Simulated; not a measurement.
**AgB2: convergence with smearing width**

Input of the first run (smearing width 0.3 eV); the others differ in this setting and in those tied to it:

File input.yaml:

```yaml
crystal:
  lattice:
    - [3.0, 0.0, 0.0]
    - [-1.5, 2.5980762114, 0.0]
    - [0.0, 0.0, 3.24]
  atoms:
    - { symbol: Ag, position: [0.0, 0.0, 0.0] }
    - { symbol: B, position: [0.6666666667, 0.3333333333, 0.5] }
    - { symbol: B, position: [0.3333333333, 0.6666666667, 0.5] }
hamiltonian:
  xc: r2scan
  pseudopotentials: { kind: paw, source: jth }
  hubbard: { sites: [{ species: Ag, l: d, u_eff: 6.0 }] }
kpoints:
  mp_grid: { grid: [9, 9, 7] }
scf:
  occupations: { method: fermi_dirac, width: 0.3 }
output:
  forces: true
  stress: true
  eigenvalues: true
```

Potentials or basis: JTH PAW.

Run with:

```console
$ dft run input.yaml --threads 2 --pin off --max-ram 5632MiB --backend cpu --events-out ev --progress --plain --runs-dir out
```

Hardware: 2 threads of Arm Neoverse V2, on a shared host.

```csv
smearing width,"energy less the tightest run, at zero smearing (meV/atom)",pressure (GPa),SCF cycles,CPU time (s),peak memory (GiB)
0.3 eV,-5.83,61.62,7,11,0.72
0.2 eV,-3.38,61.58,7,11,0.72
0.15 eV,-2.43,61.59,7,10,0.72
0.1 eV,-1.52,61.64,7,10,0.72
0.05 eV,-0.51,61.74,8,11,0.72
0.025 eV,-0.09,61.85,8,11,0.73
0.01 eV,-0.01,61.98,8,11,0.72
0.005 eV,0.00,62.01,8,11,0.72
```

Against the tightest run, the energy stays within 1 meV/atom from 0.05 eV on; the pressure stays within 0.1 GPa from 0.01 eV on. Narrower smearing needs a denser k mesh, so at a fixed mesh the narrowest width isn't the most accurate. The tightest run that finished is the yardstick and may itself not be fully converged.

Caveat, for the tightest run too: the pressure on the cell as given is tens of GPa; U without spin polarisation on a metal has little footing; the U is typed as a test and isn't derived for this compound.
